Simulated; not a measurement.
# ZrBr: LAPW beside PAW, part 2 of 2

Aim: solve ZrBr at one geometry with LAPW, all electrons, PAW on the default files and all-electron PAW on datasets made for the crystal, and see where they agree.

DFT PBE; a database cell (COD). «Crystal datasets» are all-electron PAW datasets made for this crystal. The steps go on from the part before.

### 3 PAW on the default files

input.yaml

```yaml
crystal:
  lattice:
    - [1.7515513874, 1.011258665, 9.357]
    - [-1.7515513874, 1.011258665, 9.357]
    - [0.0, -2.02251733, 9.357]
  atoms:
    - { symbol: Zr, position: [0.2092, 0.2092, 0.2092] }
    - { symbol: Zr, position: [0.7908, 0.7908, 0.7908] }
    - { symbol: Br, position: [0.3917, 0.3917, 0.3917] }
    - { symbol: Br, position: [0.6083, 0.6083, 0.6083] }
kpoints:
  mp_grid: { grid: [9, 9, 9] }
  band_path:
    path:
      - [0.0, 0.0, 0.0]
      - [0.5, 0.5, 0.5]
      - [0.8255465159, 0.1744534841, 0.5]
      - [0.5, -0.1744534841, 0.1744534841]
      - [0.5, 0.0, 0.0]
      - [0.0, 0.0, 0.0]
      - [0.3372267421, -0.3372267421, 0.0]
      - [0.6627732579, 0.0, 0.3372267421]
      - [0.5, 0.0, 0.5]
    npoints: 8
scf:
  occupations: { method: fermi_dirac, width: 0.01 }
hamiltonian:
  xc: pbe
  pseudopotentials: { kind: paw }
output:
  forces: true
  stress: true
  eigenvalues: true
  efg: { contact_densities: true }
  populations: true
  bader: true
  dos: { projected: true, de: 0.2, e_range: [-14, 8] }
```

Log:

```text
basis.fft_grid_basis auto: the FFT boxes are laid along the combinations [[1, 0, -1], [0, 1, -1], [0, 0, 1]] of the cell's own vectors, 3.503, 3.503 and 9.573 Å long. The dense box has 24×24×64 points. Along the cell's own vectors, as sized, it would have 64×64×64, 7.11 times as many. Of the 12 symmetry operations that the crystal satisfies within crystal.symmetry.tolerance (time reversal apart; of a slab, those that keep its plane) the dense box along the cell's own vectors carries 12, and the one as laid loses 8 of those. basis.fft_grid_basis: typed keeps the cell's own vectors: state it where this run's energies or levels are differenced outside the engine with another run's, or held beside a run that keeps those vectors.
Zr: output.efg is read without spin–orbit coupling, which moves field gradients at and beside such atoms by some per cent and up to a factor of two; PAW files take it under magnetization.noncollinear and magnetization.spin_orbit
Engine: dft
Pseudopotentials: kind: paw
Pseudopotential: Zr, paw, valence charge 12, recommended cutoff 420 eV (normal)
Pseudopotential: Br, paw, valence charge 7, recommended cutoff 420 eV (normal)
Functional definition: PBE
  parameter kappa = 0.804
  parameter beta = 0.06672455060314922
  exchange = pbe_x(kappa = kappa, mu = beta*pi^2/3)
  correlation = pbe_c(beta = beta)
Crystal: 4 atoms, lattice volume = 99.443 Å³
Basis set: ecut = 420 eV, 1927 PW (Γ), FFT grids on a1−a3, a2−a3, a3, exchange–correlation on 48×48×128 points (8 copies of the dense FFT grid, shifted against one another)
Bands: 23, of which v1, the nominal top of the filled ones, is band 19 counted from 1 (18 counted from 0)
Symmetry: 12 space group operations
Space group: R-3m (ITA 166), of the structure as read, at distance tolerance 4.6e-5 Å
k-points: 85 of 729
Non-local potential: Zr, projectors of the file, l = 0: 3, l = 1: 2, l = 2: 2, l = 3: 2
Non-local potential: Br, projectors of the file, l = 0: 2, l = 1: 2, l = 2: 2
PAW form: soft (Blöchl's): semilocal exchange-correlation on the pseudo side does not see the compensation charge
PAW one-centre angular grid: Zr, 590 points (default); XC on 64 Gauss nodes
PAW one-centre angular grid: Br, 110 points (default); XC on 64 Gauss nodes
Initial density: superposition of atomic densities (neutral atoms: chi_scale 0, normalization atom), corrected by the library's trained network
Initial wavefunctions: pseudopotential atomic-orbital guess
Functional: x = pbe(κ = 0.804, μ = 0.2195149727645171), c = pbe(β = 0.06672455060314922)
SCF iter   1: F=—  HF=-13938.016313 eV  |F-HF|=—  |Δ(HF+E_count)|=         —  Δρ=3.30e-3  dr2=4.30e-3  ethr=1.77e-3  ⟨swp⟩=6.6  Hψ=9883  notcnv=0
preconditioner: auto → LDOS  [insulator: Δε(μ)=0.098 eV  Ē_g=7.652 eV  σ=0.010 eV  W_gap=0.67  n_scr=24 (ndim 8)  ℏωp=17.5 eV  f_vac=0.021  D(μ)=1.90/eV (n_scr^D=4)  ε∞_Penn≈6.2  β→1.0]
SCF iter   2: F=—  HF=-13938.021573 eV  |F-HF|=—  |Δ(HF+E_count)|=   5.26e-3  Δρ=5.72e-4  dr2=3.64e-4  ethr=1.13e-5  ⟨swp⟩=3.0  Hψ=4877  notcnv=0
SCF iter   3: F=—  HF=-13938.021641 eV  |F-HF|=—  |Δ(HF+E_count)|=   6.86e-5  Δρ=3.02e-4  dr2=4.41e-4  ethr=9.58e-7  ⟨swp⟩=2.8  Hψ=3904  notcnv=0
SCF iter   4: F=—  HF=-13938.021568 eV  |F-HF|=—  |Δ(HF+E_count)|=   7.36e-5  Δρ=1.22e-4  dr2=4.80e-5  ethr=9.58e-7  ⟨swp⟩=2.0  Hψ=2721  notcnv=0
SCF iter   5: F=—  HF=-13938.021549 eV  |F-HF|=—  |Δ(HF+E_count)|=   1.84e-5  Δρ=2.15e-5  dr2=3.70e-7  ethr=1.26e-7  ⟨swp⟩=2.0  Hψ=2688  notcnv=0
SCF iter   6: F=-13938.021549 eV  HF=-13938.021549 eV  |F-HF|=1.60e-8  |Δ(HF+E_count)|=   1.48e-7  Δρ=7.33e-6  dr2=6.32e-8  ethr=2.63e-10  ⟨swp⟩=6.2  Hψ=9311  notcnv=0
SCF 1 converged in 6 iterations: F = -13938.021549 eV  dr2 = 6.32e-8
NSCF: frozen V_eff on 65 k-points
SCF converged after 6 iterations
Free energy (F): -13938.021549 eV
Harris-Foulkes:  -13938.021549 eV  (|F-HF|=1.60e-8)
Internal energy: -13938.020939 eV  (E = F + TS)
E sigma→0 (E₀):  -13938.021244 eV
Entropy (-TS):   -0.000610 eV (-0.153 meV/atom)
Fermi energy:    10.415350 eV
--- Per-component energies (eV) ---
  E_band       = -274.126441
  E_kinetic    = 933.076068
  E_local      = -2468.053171  (includes V_loc(G=0)·N_el)
  E_nonlocal   = 300.414531
  E_hartree    = 867.003627
  E_xc         = -852.898933
  E_vxc        = -589.854178  (∫ρ·V_xc dr)
  E_paw        = -10401.241159  (= ΣΔE_a)
  E_vpaw       = -183.724675  (= ΣTr[D̂ρ^β])
  E_aug_tail   = 0.000048  (compensation charges beyond the density's cutoff)
  E_ewald      = -2316.321951
  E_smearing   = -0.000610  (= −TS)
  E_closure    = -0.000000  (closes the sum)
  Σ components = -13938.021549   (vs F -13938.021549, Δ=0.00e0)
--- Forces (eV/Å), atoms counted from 1 ---
  atom   1  Zr    -0.00000000    -0.00000000    -0.66407535
  atom   2  Zr     0.00000000     0.00000000     0.66407535
  atom   3  Br    -0.00000000     0.00000000    -0.29561363
  atom   4  Br     0.00000000    -0.00000000     0.29561363
  max |Σ_I F_I| component: 5.55e-17 eV/Å
--- Stress (GPa, compression-positive) ---
        2.255357       0.000000      -0.000000
        0.000000       2.255357      -0.000000
       -0.000000      -0.000000       2.473061
  P = ⅓ Tr σ = 2.3279 GPa (23.279 kbar)
--- PAW observables at the nuclei: V_zz in 10²¹ V/m², potentials from the cell's mean, atoms counted from 1 ---
  atom   1  Zr V_zz =    -1.003572   η = 0.0000   by run symmetry: allowed
            electrostatic potential = -5924.134278 V   contact ρ = 490523.275187 e/Å³
  atom   2  Zr V_zz =    -1.003572   η = 0.0000   by run symmetry: allowed
            electrostatic potential = -5924.134278 V   contact ρ = 490523.275187 e/Å³
  atom   3  Br V_zz =    +3.001004   η = 0.0000   by run symmetry: allowed
            electrostatic potential = -4910.451356 V   contact ρ = 293242.395547 e/Å³
  atom   4  Br V_zz =    +3.001004   η = 0.0000   by run symmetry: allowed
            electrostatic potential = -4910.451356 V   contact ρ = 293242.395547 e/Å³
--- Band table (eV; the first three rows and the last of 85) ---
  k-point 0: bands = ["-39.1505", "-39.0644", "-17.4895", "-17.0288", "-16.9946", "-16.9946", "-16.8882", "-16.8882", "-7.0950", "-6.8838", "3.4712", "4.7561", "6.6260", "6.6260", "6.7905", "6.7905", "7.7786", "8.9817", "10.6724", "10.6724", "10.9976", "11.2946", "11.2946"]
  k-point 1: bands = ["-39.1445", "-39.0631", "-17.4724", "-17.1008", "-17.0081", "-16.9668", "-16.9259", "-16.8932", "-7.0200", "-6.8239", "3.6343", "4.8467", "6.1006", "6.1734", "6.5299", "6.7108", "8.0386", "8.9192", "10.3285", "10.7126", "11.0927", "11.4206", "11.4486"]
  k-point 2: bands = ["-39.1288", "-39.0603", "-17.4319", "-17.2159", "-17.0408", "-17.0263", "-16.9529", "-16.9068", "-6.8229", "-6.6666", "4.0305", "4.9563", "5.0802", "5.1469", "6.3093", "6.4845", "8.3052", "8.8327", "9.7630", "10.9287", "10.9458", "11.7781", "11.8907"]
  k-point 84: bands = ["-39.1445", "-39.0631", "-17.4723", "-17.1009", "-17.0081", "-16.9669", "-16.9259", "-16.8932", "-6.9999", "-6.8453", "3.8714", "4.4444", "6.1312", "6.2310", "6.6113", "6.6239", "8.4565", "8.6541", "10.3002", "10.7022", "11.1620", "11.2120", "11.5010"]
--- Löwdin populations: 4 sites ---
  site symbol       q [e]
     0     Zr     11.7647
     1     Zr     11.7647
     2     Br      7.0942
     3     Br      7.0942
  spilling = 0.007423 (of n_electrons = 38.000000)
--- Bader charges: 4 sites ---
  site symbol  charge [e]  shift [e]
     0     Zr      0.6522     0.0003
     1     Zr      0.6522     0.0003
     2     Br     -0.6522     0.0003
     3     Br     -0.6522     0.0003
  estimated error of the sums over rays = 4.1e-4 e
```

Wall time 31 s (1 thread, shared host).

In short: pressure 2.33 GPa; no gap; largest force 0.664 eV/Å; Vzz Zr1 -1.00 (η = 0.00), Br3 3.00 (η = 0.00) (10²¹ V/m²).

```csv
atom,Bader charge (e),basin volume (Å³)
Zr1,+0.65,20.77
Br3,-0.65,28.95
```

### 4 All-electron PAW on datasets made for the crystal

Edit input.yaml of step 3 so:

```diff
@@ -28,3 +28,3 @@
   xc: pbe
-  pseudopotentials: { kind: paw }
+  pseudopotentials: { kind: all_electron, datasets: crystal }
 output:
@@ -34,4 +34 @@
   efg: { contact_densities: true }
-  populations: true
-  bader: true
-  dos: { projected: true, de: 0.2, e_range: [-14, 8] }
```

Log, cut to the lines that bear on the results:

```text
[...]
band count auto-derived: 29 (N_el = 38.0; filled up to band 19; 23 by the electrons, moments and atoms)
Zr: output.efg is read without spin–orbit coupling, which moves field gradients at and beside such atoms by some per cent and up to a factor of two; PAW files take it under magnetization.noncollinear and magnetization.spin_orbit
[...]
[... 1 set-up line as earlier in the session ...]
Pseudopotential: Zr, paw, valence charge 12, recommended cutoff 220 eV (normal), Koelling and Harmon's equation, gaussian nucleus
Pseudopotential: Br, paw, valence charge 17, recommended cutoff 220 eV (normal), Koelling and Harmon's equation, gaussian nucleus
[... 1 set-up line as earlier in the session ...]
[...]
Crystal: 4 atoms, lattice volume = 99.443 Å³
Basis set: ecut = 220 eV, 743 PW (Γ), FFT grids on a1−a3, a2−a3, a3, exchange–correlation on 36×36×96 points (8 copies of the dense FFT grid, shifted against one another)
[...]
        0.000000       2.260628      -0.000000
        0.000000      -0.000000       2.480605
  P = ⅓ Tr σ = 2.3340 GPa (23.340 kbar)
  It holds what live shells' own plane waves past their cutoff add
--- PAW observables at the nuclei: V_zz in 10²¹ V/m², potentials from the cell's mean, atoms counted from 1 ---
  atom   1  Zr V_zz =    -0.985654   η = 0.0000   by run symmetry: allowed
            electrostatic potential = -5924.135444 V   contact ρ = 490590.079784 e/Å³
  atom   2  Zr V_zz =    -0.985654   η = 0.0000   by run symmetry: allowed
            electrostatic potential = -5924.135444 V   contact ρ = 490590.079784 e/Å³
  atom   3  Br V_zz =    +2.951139   η = 0.0000   by run symmetry: allowed
            electrostatic potential = -4910.244102 V   contact ρ = 293316.501896 e/Å³
  atom   4  Br V_zz =    +2.951139   η = 0.0000   by run symmetry: allowed
            electrostatic potential = -4910.244102 V   contact ρ = 293316.501896 e/Å³
--- Band table (eV; the first three rows and the last of 85) ---
[... band rows left out ...]
[...]
```

It took 30 s on 1 thread, shared host.

This run gives: pressure 2.33 GPa; no gap; largest force 0.664 eV/Å; Vzz Zr1 -0.99 (η = 0.00), Br3 2.95 (η = 0.00) (10²¹ V/m²).

```csv
atom,contact density (e/Å³)
Zr1,490590.1
Br3,293316.5
```

### 5 Side by side

```
          method  pressure (GPa)  largest force (eV/Å)  Vzz Zr1 (10²¹ V/m²)  Vzz Br3 (10²¹ V/m²)  SCF cycles, all passes
            LAPW            2.33                 0.663                    –                    –                       9
             PAW            2.33                 0.664                -1.00                 3.00                       6
crystal datasets            2.33                 0.664                -0.99                 2.95                       9
```

### 6 Results

The summary covers parts 1 to 2.

| quantity | value |
| --- | --- |
| pressure | LAPW 2.33, PAW 2.33, crystal datasets 2.33 GPa |
| gap (LAPW) | none |
| largest force | LAPW 0.663, PAW 0.664, crystal datasets 0.664 eV/Å |
| Bader charges (PAW) | Zr1 +0.65, Br3 -0.65 e |

In words: At this geometry the cell is under compression of 2.3 GPa, so it would expand if let go. Bands reach the Fermi level, so no gap opens at this level of theory, which can close a small real gap. Within 0.3 eV of the Fermi level the largest projected share is Zr 4d (95 %). The projection holds only the free atom's occupied shells (Zr 5s, Zr 4d, Br 4p in this range). The field gradient at Br3, the largest by crystal datasets, is 3.00 by PAW and 2.95 by crystal datasets (10²¹ V/m²), within 5 %. Spin–orbit coupling is left out, which moves gradients at and beside heavy atoms by some per cent and at worst by a factor of two. PAW lies less than 0.01 GPa from LAPW in pressure. The forces differ by at most 1 meV/Å in a component, on a largest force of 0.663 eV/Å. The price, with the outputs that each input asks for: 69 s for LAPW against 31 s for PAW, about 2.3 to one.
